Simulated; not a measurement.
**GdOF: from a guess to a relaxed structure**

Where does this trial cell of GdOF go when cell and atoms are let free?

Program: an electronic-structure code. Level of theory: DFT PBE, scalar-relativistic, plane waves, PAW. These are calculated values, not measurements.

1 further run of the same task is left out (it didn't finish).

## Step 1: The system as given

Symmetry: P-6m2, No. 187, hexagonal system. Conventional cell: a = 3.898 Å, b = 3.898 Å, c = 4.050 Å, α = 90.00°, β = 90.00°, γ = 120.00°. Gd (site symmetry -6m2) has 6 O at 3.03 Å and 6 F at 3.03 Å as nearest neighbours. O (site symmetry -6m2) is surrounded by 3 F at 2.25 Å and 6 Gd at 3.03 Å. Around F (site symmetry -6m2) lie 3 O at 2.25 Å and 6 Gd at 3.03 Å.

Structure file:

```xyz
3
Lattice="3.8979 0.0000 0.0000 -1.9489 3.3757 0.0000 0.0000 0.0000 4.0501" Properties=species:S:1:pos:R:3 pbc="T T T"
Gd    0.0000    0.0000    0.0000
O     1.9489    1.1252    2.0251
F     0.0000    2.2504    2.0251
```

A structure generator made this guess: species swapped into a database cell of EuZnGe (P-6m2, No. 187), with Gd on the Eu sites, F on the Zn sites and O on the Ge sites. Its size is a rough estimate.

## Step 2: Probe: one point on a coarse mesh

Input file input.yaml:

```yaml
crystal:
  lattice:
    - [3.89787909, 0.0, 0.0]
    - [-1.94893954, 3.37566231, 0.0]
    - [0.0, 0.0, 4.05011639]
  atoms:
    - { symbol: Gd, position: [0.0, 0.0, 0.0], spin: 7.0 }
    - { symbol: O, position: [0.66666667, 0.33333333, 0.5] }
    - { symbol: F, position: [0.33333333, 0.66666667, 0.5] }
basis:
  ecutwfc: 420
kpoints:
  mp_grid: { grid: [6, 6, 4] }
hamiltonian:
  xc: pbe
scf:
  occupations: { method: gaussian, width: 0.1 }
  lower_state_search: "off"
output:
  forces: true
  stress: true
  eigenvalues: true
  populations: true
magnetization:
  spin_polarized: true
```

Launch:

```
$ dft run input.yaml --threads 1 --pin off --max-ram 2560MiB --backend cpu --events-out ev --progress --plain --runs-dir out
```

Log, cut to the lines that bear on the results:

```text
Warning: RAYON_NUM_THREADS=1 ignored (pool sized by the plan → 1); use --threads N
Gd: projections on atomic orbitals take those of the free atom [Kr 4d10] 4f7 5s2 5p6 5d1 6s2, of charge +0.00 (hamiltonian.pseudopotentials.projection_atoms); the dataset's partial waves leave at most 2.5e-4 of an orbital's norm unspanned inside its sphere
[...]
Pseudopotentials: kind: paw
Pseudopotential: Gd, paw, valence charge 18, recommended cutoff 420 eV (normal), Gd.paw
Pseudopotential: O, paw, valence charge 6, recommended cutoff 420 eV (normal), O.paw
Pseudopotential: F, paw, valence charge 7, recommended cutoff 420 eV (normal), F.paw
Functional definition: PBE
[...]
Crystal: 3 atoms, lattice volume = 53.291 Å³
[...]
E sigma→0 (E₀):  -10707.117194 eV
Entropy (-TS):   -0.032481 eV (-10.827 meV/atom)
Fermi energy:    9.096467 eV
[...]
--- Forces (eV/Å), atoms counted from 1 ---
  atom   1  Gd     0.00000000     0.00000000     0.00000000
  atom   2  O      0.00000000     0.00000000     0.00000000
  atom   3  F      0.00000000     0.00000000     0.00000000
[...]
--- Stress (GPa, compression-positive) ---
        3.008660      -0.000000       0.000000
       -0.000000       3.008660       0.000000
        0.000000       0.000000     -47.012867
  P = ⅓ Tr σ = -13.6652 GPa (-136.652 kbar)
--- Band table (eV; the first three rows and the last of 42) ---
[... band rows left out ...]
[...]
--- Löwdin populations: 3 sites ---
  site symbol       q [e]    m [muB]
     0     Gd     16.8407     6.9770
     1      O      6.6190    -0.3568
     2      F      7.4474    -0.1212
  spilling = 0.002996 (of n_electrons = 31.000000)
```

Run time: 14 s. Hardware: 1 thread of Arm Neoverse V2, shared host; peak memory 0.34 GiB.

Site by site:

| atom | moment in the atom's sphere (μB) | Löwdin electrons |
| --- | --- | --- |
| Gd1 | 6.80 | 16.84 |
| O2 | -0.33 | 6.62 |
| F3 | -0.13 | 7.45 |

Read-out: pressure -13.7 GPa, largest force 0.00 eV/Å, gap on this mesh none (metal). A cheap, loose relaxation comes first.

[end of part 1 of 4]
